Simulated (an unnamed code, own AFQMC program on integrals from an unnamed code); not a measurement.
# The titanium atom (triplet): quantum Monte Carlo beside coupled cluster, def2-TZVPP, part 2 of 2

unnamed code, Gaussian basis, and an in-house AFQMC program on its integrals; all values are calculated; def2-TZVPP, frozen cores. Earlier steps stand in the parts before.

### 9 B2PLYP (unrestricted)

The input, in.yaml:

```yaml
crystal:
  periodic: [false, false, false]
  atoms:
    - {symbol: Ti, position_ang: [0.000000, 0.000000, 0.000000]}
basis:
  gaussian: {orbitals: def2-TZVPP}
magnetization: {spin_polarized: true, initial_magnetization: 2}
hamiltonian: {xc: {name: B2PLYP}}
correlation: {electrons: outside_noble_gas}
```

Started as:

```bash
dft run in.yaml --threads 1 --pin off --events-out ev --progress --plain --max-ram 5632MiB --backend cpu
```

Log:

```text
Functional definition: B2PLYP
  name "B2PLYP"
  cite "Grimme, J. Chem. Phys. 124, 034108 (2006) doi:10.1063/1.2148954"
  cite "Becke, Phys. Rev. A 38, 3098 (1988) doi:10.1103/PhysRevA.38.3098"
  cite "Lee, Yang & Parr, Phys. Rev. B 37, 785 (1988) doi:10.1103/PhysRevB.37.785"
  parameter a = 0.53
  parameter c = 0.27
  exchange = (1 - a)*b88_x + a*exact_x
  correlation = (1 - c)*lyp_c + c*(mp2_os + mp2_ss)
434 factors; integrals over basis functions are off by at most 1.8e-4 eV
mean field evaluation 1: about -23104.5782 eV, gradient 8.6e0 eV
mean field evaluation 2: about -23104.5838 eV, gradient 8.5e0 eV
mean field evaluation 4: about -23104.9739 eV, gradient 1.3e0 eV
mean field evaluation 8: about -23104.9815 eV, gradient 1.2e-1 eV
mean field evaluation 16: about -23104.9840 eV, gradient 3.7e-3 eV
mean field evaluation 32: about -23104.9469 eV, gradient 1.6e0 eV
mean field -23104.98398968 eV, -849.0925005001 hartree, gradient 1.9e-6 eV, S^2 2.003463; 6 other end points of the search recorded, 0 dependent functions left out
9 core orbitals not correlated: weight in the atoms' cores, before any rotation towards them, 1.000 or more for the frozen orbitals, at most 0.000 for the correlated occupied ones
reference -23104.98407942 eV, -849.0925037979 hartree; 3, 1 occupied and 52, 54 virtual orbitals, 434 factors
second order -1.46006712 eV of doubles, -0.00000000 eV of singles
Total energy: -23105.37829754 eV, -849.1069910467 hartree
```

Run time: 3.5 s. Hardware: 1 thread of AMD EPYC 7R13 (Zen 3), shared host.

From the report: ⟨S²⟩ of the determinant 2.003 (pure triplet: 2.00).

### 10 Full CI

The input, in.yaml:

```yaml
hamiltonian:
  integrals:
    folder: ../ham
correlation: {method: fci}
```

Started as:

```bash
dft run in.yaml --threads 1 --pin off --events-out ev --progress --plain --max-ram 16896MiB --backend cuda --devices 0, --max-vram 18GiB
```

Log:

```text
Functional definition: HF
  name "HF"
  cite "Fock, Z. Phys. 61, 126 (1930) doi:10.1007/BF01340294"
  parent pbe
  exchange = exact_x
  correlation = 0
reference -23086.06410262 eV, -848.3972074750 hartree; 3, 1 occupied and 52, 54 virtual orbitals, 434 factors
state -23087.54677932 eV, -848.4516948387 hartree
Total energy: -23087.54677932 eV, -848.4516948387 hartree
```

It took 91 s on 1 × NVIDIA H100 80GB HBM3 with 1 thread of AMD EPYC 7R13 (Zen 3), shared host.

From the report: 180,235 determinants.

### 11 Full CI (quintet)

The input, in.yaml:

```yaml
crystal:
  periodic: [false, false, false]
  atoms:
    - {symbol: Ti, position_ang: [0.000000, 0.000000, 0.000000]}
basis:
  gaussian: {orbitals: def2-TZVPP}
magnetization: {spin_polarized: false, initial_magnetization: 4}
correlation: {method: fci, electrons: outside_noble_gas}
```

Same command.

Log:

```text
Functional definition: HF
  name "HF"
  cite "Fock, Z. Phys. 61, 126 (1930) doi:10.1007/BF01340294"
  parent pbe
  exchange = exact_x
  correlation = 0
700 factors; integrals over basis functions are off by at most 2.8e-8 eV
mean field evaluation 1: about -23084.2277 eV, gradient 1.7e1 eV
mean field evaluation 2: about -23084.2278 eV, gradient 1.7e1 eV
mean field evaluation 4: about -23084.9947 eV, gradient 3.6e0 eV
mean field evaluation 8: about -23085.1378 eV, gradient 1.1e-1 eV
mean field evaluation 16: about -23085.1957 eV, gradient 6.9e-1 eV
mean field evaluation 32: about -23085.1379 eV, gradient 2.4e-6 eV
mean field evaluation 64: about -23085.3735 eV, gradient 3.7e-1 eV
mean field evaluation 96: about -23076.4969 eV, gradient 2.5e1 eV
mean field evaluation 128: about -23084.6367 eV, gradient 5.5e-1 eV
mean field evaluation 160: about -23084.9029 eV, gradient 7.6e-1 eV
mean field evaluation 192: about -23085.3753 eV, gradient 3.4e-2 eV
mean field evaluation 224: about -23084.9093 eV, gradient 2.7e-2 eV
mean field evaluation 256: about -23085.0996 eV, gradient 1.1e0 eV
mean field evaluation 288: about -23084.9117 eV, gradient 7.6e-2 eV
mean field evaluation 320: about -23085.0786 eV, gradient 3.5e0 eV
mean field evaluation 352: about -23085.3753 eV, gradient 6.3e-5 eV
mean field -23085.37531548 eV, -848.3718950146 hartree, gradient 8.8e-6 eV, S^2 6.000000; 17 other end points of the search recorded, 0 dependent functions left out
mean field evaluation 384: about -23085.2919 eV, gradient 1.7e0 eV
mean field evaluation 416: about -23085.0215 eV, gradient 7.7e-1 eV
mean field evaluation 448: about -23085.0277 eV, gradient 9.6e-2 eV
mean field evaluation 480: about -23085.4809 eV, gradient 3.3e-2 eV
mean field evaluation 512: about -23085.4794 eV, gradient 3.6e-4 eV
determinant -23085.37531548 eV, -848.3718950146 hartree, with singles and doubles -23086.43773989 eV, -848.4109383915 hartree
determinant -23085.13790810 eV, -848.3631704543 hartree, with singles and doubles -23086.33303959 eV, -848.4070907265 hartree
determinant -23084.63844761 eV, -848.3448156198 hartree, with singles and doubles -23085.36117900 eV, -848.3713755083 hartree
determinant -23085.37531548 eV, -848.3718950146 hartree, with singles and doubles -23086.44512350 eV, -848.4112097342 hartree
determinant -23085.13790810 eV, -848.3631704543 hartree, with singles and doubles -23086.33994552 eV, -848.4073445145 hartree
9 core orbitals not correlated: weight in the atoms' cores, before any rotation towards them, 1.000 or more for the frozen orbitals, at most 0.000 for the correlated occupied ones
reference -23085.37531548 eV, -848.3718950146 hartree; 4, 0 occupied and 51, 55 virtual orbitals, 700 factors
state -23086.47976782 eV, -848.4124828892 hartree
Total energy: -23086.47976782 eV, -848.4124828892 hartree
```

Wall time 64 s (1 × NVIDIA H100 80GB HBM3 with 1 thread of AMD EPYC 7R13 (Zen 3), shared host).

From the report: 42,401 determinants, symmetry Ag.

### 12 CCSDT(Q) on UHF

The input, in.yaml:

```yaml
crystal:
  periodic: [false, false, false]
  atoms:
    - {symbol: Ti, position_ang: [0.000000, 0.000000, 0.000000]}
basis:
  gaussian: {orbitals: def2-TZVPP}
magnetization: {spin_polarized: true, initial_magnetization: 2}
correlation: {method: ccsdt_q, electrons: outside_noble_gas}
```

Launched as before.

Log:

```text
Functional definition: HF
  name "HF"
  cite "Fock, Z. Phys. 61, 126 (1930) doi:10.1007/BF01340294"
  parent pbe
  exchange = exact_x
  correlation = 0
700 factors; integrals over basis functions are off by at most 2.8e-8 eV
mean field evaluation 1: about -23084.4152 eV, gradient 1.1e1 eV
mean field evaluation 2: about -23084.4152 eV, gradient 1.1e1 eV
mean field evaluation 4: about -23085.9123 eV, gradient 2.0e0 eV
mean field evaluation 8: about -23086.0623 eV, gradient 3.5e-1 eV
mean field evaluation 16: about -23086.0641 eV, gradient 1.1e-6 eV
mean field evaluation 32: about -23083.8421 eV, gradient 1.1e1 eV
mean field evaluation 64: about -23086.0641 eV, gradient 6.4e-5 eV
mean field evaluation 96: about -23086.0594 eV, gradient 4.1e-1 eV
mean field evaluation 128: about -23085.7474 eV, gradient 1.7e-2 eV
mean field evaluation 160: about -23086.0417 eV, gradient 3.9e-1 eV
mean field evaluation 192: about -23086.0641 eV, gradient 5.9e-4 eV
mean field evaluation 224: about -23084.7413 eV, gradient 9.2e-1 eV
mean field evaluation 256: about -23085.6271 eV, gradient 6.0e0 eV
mean field evaluation 288: about -23085.3404 eV, gradient 1.3e0 eV
mean field evaluation 320: about -23083.4839 eV, gradient 3.0e-3 eV
mean field evaluation 352: about -23084.7897 eV, gradient 2.1e-3 eV
mean field evaluation 384: about -23084.7897 eV, gradient 3.3e-3 eV
mean field evaluation 416: about -23086.0640 eV, gradient 1.6e-1 eV
mean field evaluation 448: about -23085.7474 eV, gradient 4.5e-3 eV
mean field evaluation 480: about -23085.8090 eV, gradient 1.1e0 eV
mean field evaluation 512: about -23086.0641 eV, gradient 1.3e-2 eV
mean field evaluation 544: about -23084.7897 eV, gradient 3.1e-3 eV
mean field evaluation 576: about -23084.8444 eV, gradient 4.6e-4 eV
mean field evaluation 608: about -23084.4786 eV, gradient 2.8e0 eV
mean field evaluation 640: about -23084.2093 eV, gradient 3.0e0 eV
mean field evaluation 672: about -23084.1023 eV, gradient 3.2e0 eV
mean field evaluation 704: about -23084.1606 eV, gradient 9.0e-2 eV
mean field evaluation 736: about -23084.1609 eV, gradient 4.4e-2 eV
mean field evaluation 768: about -23084.1019 eV, gradient 4.3e-2 eV
mean field evaluation 800: about -23075.2343 eV, gradient 1.7e1 eV
mean field evaluation 832: about -23084.7897 eV, gradient 4.1e-3 eV
mean field evaluation 864: about -23082.9420 eV, gradient 5.1e-1 eV
mean field evaluation 896: about -23084.1609 eV, gradient 1.7e-3 eV
mean field evaluation 928: about -23084.7885 eV, gradient 6.1e-2 eV
mean field -23086.06410211 eV, -848.3972074561 hartree, gradient 1.1e-6 eV, S^2 2.007995; 29 other end points of the search recorded, 0 dependent functions left out
determinant -23086.06410211 eV, -848.3972074561 hartree, with singles and doubles -23087.51126552 eV, -848.4503897306 hartree
determinant -23085.74740523 eV, -848.3855690605 hartree, with singles and doubles -23087.35818694 eV, -848.4447641964 hartree
determinant -23084.84437434 eV, -848.3523832876 hartree, with singles and doubles -23086.62875181 eV, -848.4179579501 hartree
determinant -23084.78972205 eV, -848.3503748528 hartree, with singles and doubles -23086.11279715 eV, -848.3989969661 hartree
determinant -23084.78972079 eV, -848.3503748066 hartree, with singles and doubles -23086.10803096 eV, -848.3988218119 hartree
determinant -23084.78972074 eV, -848.3503748047 hartree, with singles and doubles -23086.10832265 eV, -848.3988325311 hartree
determinant -23084.54206605 eV, -848.3412736626 hartree, with singles and doubles -23085.98446289 eV, -848.3942807690 hartree
determinant -23084.19770600 eV, -848.3286186643 hartree, with singles and doubles -23085.82303580 eV, -848.3883484327 hartree
determinant -23084.16086896 eV, -848.3272649282 hartree, with singles and doubles -23085.81825865 eV, -848.3881728756 hartree
determinant -23084.10662497 eV, -848.3252714983 hartree, with singles and doubles -23085.70617942 eV, -848.3840540399 hartree
determinant -23083.72224917 eV, -848.3111459480 hartree, with singles and doubles -23085.27173198 eV, -848.3680883911 hartree
determinant -23083.48385561 eV, -848.3023851464 hartree, with singles and doubles -23085.12006306 eV, -848.3625146610 hartree
determinant -23083.26773274 eV, -848.2944427772 hartree, with singles and doubles -23085.01866374 eV, -848.3587883047 hartree
determinant -23083.22805269 eV, -848.2929845622 hartree, with singles and doubles -23084.97507569 eV, -848.3571864734 hartree
determinant -23083.02444621 eV, -848.2855021623 hartree, with singles and doubles -23084.83136696 eV, -848.3519052749 hartree
determinant -23082.94163325 eV, -848.2824588421 hartree, with singles and doubles -23084.91172238 eV, -848.3548582823 hartree
determinant -23082.91091199 eV, -848.2813298568 hartree, with singles and doubles -23084.77574399 eV, -848.3498611688 hartree
determinant -23086.06410211 eV, -848.3972074561 hartree, with singles and doubles -23087.47965478 eV, -848.4492280575 hartree
determinant -23085.74740523 eV, -848.3855690605 hartree, with singles and doubles -23087.35121039 eV, -848.4445078130 hartree
9 core orbitals not correlated: weight in the atoms' cores, before any rotation towards them, 0.999 or more for the frozen orbitals, at most 0.000 for the correlated occupied ones
reference -23086.06410211 eV, -848.3972074561 hartree; 3, 1 occupied and 52, 54 virtual orbitals, 700 factors
second order -1.06974387 eV of doubles, -0.00000000 eV of singles
cycle   1  -1.26708690 eV  change   -2.0e-1 eV  update   7.0e-2
cycle   2  -1.45980226 eV  change   -1.9e-1 eV  update   3.7e-2
cycle   3  -1.46726254 eV  change   -7.5e-3 eV  update   9.7e-3
cycle   4  -1.47464088 eV  change   -7.4e-3 eV  update   5.6e-3
cycle   5  -1.47846087 eV  change   -3.8e-3 eV  update   3.3e-3
cycle   6  -1.48011568 eV  change   -1.7e-3 eV  update   2.1e-3
cycle   7  -1.48140735 eV  change   -1.3e-3 eV  update   1.1e-3
cycle   8  -1.48172288 eV  change   -3.2e-4 eV  update   5.4e-4
cycle   9  -1.48118628 eV  change    5.4e-4 eV  update   3.1e-4
cycle  10  -1.48142388 eV  change   -2.4e-4 eV  update   1.8e-4
cycle  11  -1.48135137 eV  change    7.3e-5 eV  update   7.9e-5
cycle  12  -1.48131306 eV  change    3.8e-5 eV  update   3.3e-5
cycle  13  -1.48130898 eV  change    4.1e-6 eV  update   1.8e-5
cycle  14  -1.48131325 eV  change   -4.3e-6 eV  update   1.4e-5
cycle  15  -1.48131348 eV  change   -2.3e-7 eV  update   1.1e-5
cycle  16  -1.48131430 eV  change   -8.2e-7 eV  update   8.6e-6
cycle  17  -1.48131456 eV  change   -2.6e-7 eV  update   7.2e-6
cycle  18  -1.48131501 eV  change   -4.5e-7 eV  update   6.3e-6
cycle  19  -1.48131502 eV  change   -1.1e-8 eV  update   5.4e-6
cycle  20  -1.48131500 eV  change    1.8e-8 eV  update   4.5e-6
cycle  21  -1.48131496 eV  change    4.6e-8 eV  update   3.3e-6
cycle  22  -1.48131493 eV  change    2.3e-8 eV  update   2.5e-6
cycle  23  -1.48131496 eV  change   -3.1e-8 eV  update   1.5e-6
cycle  24  -1.48131505 eV  change   -8.6e-8 eV  update   1.1e-6
cycle  25  -1.48131508 eV  change   -2.6e-8 eV  update   8.2e-7
cycle  26  -1.48131510 eV  change   -1.9e-8 eV  update   3.9e-7
perturbative correction -0.00107832 eV, -0.0000396274 hartree
Total energy: -23087.54649552 eV, -848.4516844093 hartree
```

It took 55 s on 1 × NVIDIA H100 80GB HBM3 with 1 thread of AMD EPYC 7R13 (Zen 3), shared host.

From the report: ⟨S²⟩ of the determinant 2.008 (pure triplet: 2.00); correlation -1.4824 eV; T1 0.025; largest double amplitude 0.14.

### 13 Phaseless AFQMC, CISD trial on UHF

It reads the integrals that the CCSD(T) run on this determinant wrote.

Started as:

```bash
afqmc ham --method phaseless --trial cisd --walkers 4000 --populations 20 --least-time 60 --time-step 0.005 --steps-per-block 50 --equilibration-blocks 40 --max-blocks 4000 --target-error 7e-05 --factor-cut 1e-05 --start spin_pure --seed 7613 --release-times 0.24,0.5,1,1.5 --release-step 0.02 --release-every 3 --taylor-order 6
```

Log:

```text
orbitals 55  electrons 3 1  factors 402 of 434
reference energy -848.39720748 Eh
CCSD correlation -0.05202084 Eh in 12 cycles, weight of the determinant in the CISD state 0.9156
energy of the start -848.449231 Eh
 block  time / (1/Eh)  mean weight  energy / Eh
     1     0.250  1.0001  -848.449291
     2     0.500  1.0000  -848.449474
     3     0.750  0.9999  -848.449668
     4     1.000  1.0001  -848.449844
     5     1.250  0.9999  -848.450048
     6     1.500  1.0000  -848.450141
     7     1.750  1.0000  -848.450254
     8     2.000  1.0000  -848.450388
     9     2.250  0.9999  -848.450454
    10     2.500  1.0001  -848.450600
    11     2.750  1.0000  -848.450711
    13     3.250  1.0001  -848.450842
    15     3.750  1.0000  -848.451024
    17     4.250  0.9999  -848.451020
    19     4.750  0.9998  -848.451166
    21     5.250  1.0000  -848.451146
    23     5.750  1.0000  -848.451195
    25     6.250  0.9997  -848.451336
    27     6.750  0.9998  -848.451294
    29     7.250  0.9998  -848.451342
    31     7.750  1.0000  -848.451376
    33     8.250  1.0001  -848.451228
    35     8.750  1.0002  -848.451123
    37     9.250  1.0000  -848.451321
    39     9.750  1.0000  -848.451346
    41    10.250  1.0002  -848.451229
    43    10.750  1.0000  -848.451176
    45    11.250  0.9999  -848.451051
    47    11.750  0.9998  -848.450991
    49    12.250  0.9999  -848.451114
    51    12.750  1.0000  -848.451116
    53    13.250  1.0001  -848.451180
    55    13.750  0.9999  -848.451240
    57    14.250  1.0000  -848.451248
    59    14.750  1.0001  -848.451403
    61    15.250  1.0001  -848.450982
    63    15.750  0.9999  -848.451036
    65    16.250  0.9999  -848.451600
    67    16.750  0.9995  -848.451134
    69    17.250  0.9999  -848.451282
    71    17.750  0.9998  -848.451136
    73    18.250  1.0001  -848.451213
    75    18.750  0.9999  -848.451103
    77    19.250  1.0000  -848.451187
    79    19.750  0.9998  -848.451351
    81    20.250  1.0000  -848.450991
    83    20.750  1.0002  -848.451328
    85    21.250  1.0000  -848.451295
    87    21.750  1.0001  -848.451004
    89    22.250  0.9995  -848.451251
error from the spread of 20 populations
released: time / (1/Eh)  energy / Eh  error  mean overlap
  0.24  -848.451243  0.000042  1.0017
  0.50  -848.451008  0.000430  1.0006
  1.00  -848.451531  0.000044  1.0054
  1.50  -848.451711  0.000195  1.0062
energy -848.451157 +/- 0.000053 Eh
```

Energy -23087.5321 ± 0.0014 eV. Caveats: constraint bias not in the error.

### 14 Phaseless AFQMC, single-determinant trial on UHF

It reads the integrals that the CCSD(T) run on this determinant wrote.

Started as:

```bash
afqmc ham --method phaseless --trial hf --walkers 4000 --populations 20 --least-time 40 --time-step 0.005 --steps-per-block 20 --equilibration-blocks 160 --max-blocks 4000 --target-error 0.00036 --factor-cut 1e-05 --start spin_pure --seed 4831 --taylor-order 6
```

Log:

```text
orbitals 55  electrons 3 1  factors 402 of 434
reference energy -848.39720748 Eh
CCSD correlation -0.05202084 Eh in 12 cycles, weight of the determinant in the CISD state 0.9156
energy of the start -848.397245 Eh
 block  time / (1/Eh)  mean weight  energy / Eh
     1     0.100  1.0001  -848.403610
     2     0.200  1.0002  -848.408718
     3     0.300  1.0002  -848.412773
     4     0.400  1.0003  -848.416004
     5     0.500  1.0002  -848.418546
     6     0.600  1.0001  -848.420568
     7     0.700  1.0001  -848.422525
     8     0.800  1.0001  -848.424185
     9     0.900  1.0000  -848.425841
    10     1.000  1.0001  -848.427396
    13     1.300  0.9999  -848.431305
    19     1.900  0.9999  -848.435810
    25     2.500  1.0001  -848.439254
    31     3.100  1.0000  -848.441145
    37     3.700  0.9998  -848.443242
    43     4.300  0.9999  -848.444898
    49     4.900  1.0000  -848.445800
    55     5.500  0.9999  -848.448888
    61     6.100  1.0000  -848.448421
    67     6.700  1.0000  -848.448439
    73     7.300  1.0000  -848.450480
    79     7.900  1.0000  -848.449095
    85     8.500  0.9999  -848.448810
    91     9.100  1.0000  -848.449095
    97     9.700  1.0000  -848.448367
   103    10.300  1.0000  -848.449857
   109    10.900  1.0000  -848.451709
   115    11.500  0.9998  -848.449443
   121    12.100  1.0001  -848.451557
   127    12.700  0.9997  -848.447728
   133    13.300  0.9999  -848.448795
   139    13.900  1.0002  -848.449275
   145    14.500  0.9998  -848.447351
   151    15.100  0.9999  -848.448108
   157    15.700  1.0000  -848.448629
   163    16.300  1.0004  -848.448508
   169    16.900  1.0002  -848.450932
   175    17.500  1.0000  -848.448671
   181    18.100  1.0002  -848.447215
   187    18.700  1.0001  -848.448134
   193    19.300  1.0001  -848.446291
   199    19.900  1.0001  -848.446334
   205    20.500  1.0001  -848.445300
   211    21.100  1.0001  -848.447715
   217    21.700  1.0000  -848.445579
   223    22.300  0.9995  -848.447454
   229    22.900  1.0000  -848.446688
   235    23.500  1.0003  -848.448778
   241    24.100  0.9996  -848.446134
   247    24.700  0.9997  -848.446800
error from the spread of 20 populations
energy -848.447408 +/- 0.000404 Eh
```

Energy -23087.4301 ± 0.0110 eV. Caveats: constraint bias not in the error.

### 15 AFQMC on the ladder


On the UHF determinant, counted from CCSDT(Q) (a yardstick, not exact):

```csv
level,energy (eV),from CCSDT(Q) (kcal/mol),statistical error (kcal/mol)
HF,-23086.0641,+34.18,
MP2,-23087.1338,+9.52,
CCSD,-23087.4797,+1.54,
CCSD(T),-23087.5275,+0.44,
CCSDT(Q),-23087.5465,0.00,
"Phaseless AFQMC, CISD trial, step 0.005, 4000 walkers",-23087.5321,+0.33,0.03
"Phaseless AFQMC, single-determinant trial, step 0.005, 4000 walkers",-23087.4301,+2.68,0.25
```

The functionals' totals stand on their own zeros and serve differences with other points: PBE -23105.401 eV; r2SCAN -23110.731 eV; PBE0 -23106.389 eV; B3LYP -23112.481 eV; wB97M-V -23110.555 eV; B2PLYP -23105.378 eV.

### 16 Results

What follows sums up all 2 parts.

```
                                                      quantity                  value
                                  CCSD(T) on UHF from CCSDT(Q)         +0.44 kcal/mol
              Phaseless AFQMC, CISD trial on UHF from CCSDT(Q)  +0.33 ± 0.03 kcal/mol
Phaseless AFQMC, single-determinant trial on UHF from CCSDT(Q)  +2.68 ± 0.25 kcal/mol
```

**Reading.** On UHF the phaseless walk with the CISD trial lies +0.33 kcal/mol from CCSDT(Q), 10 times its error bar. A single-determinant trial moves the result by +2.35 kcal/mol. Error bars are statistical and leave out the constraint, the time step and what remains of the start.
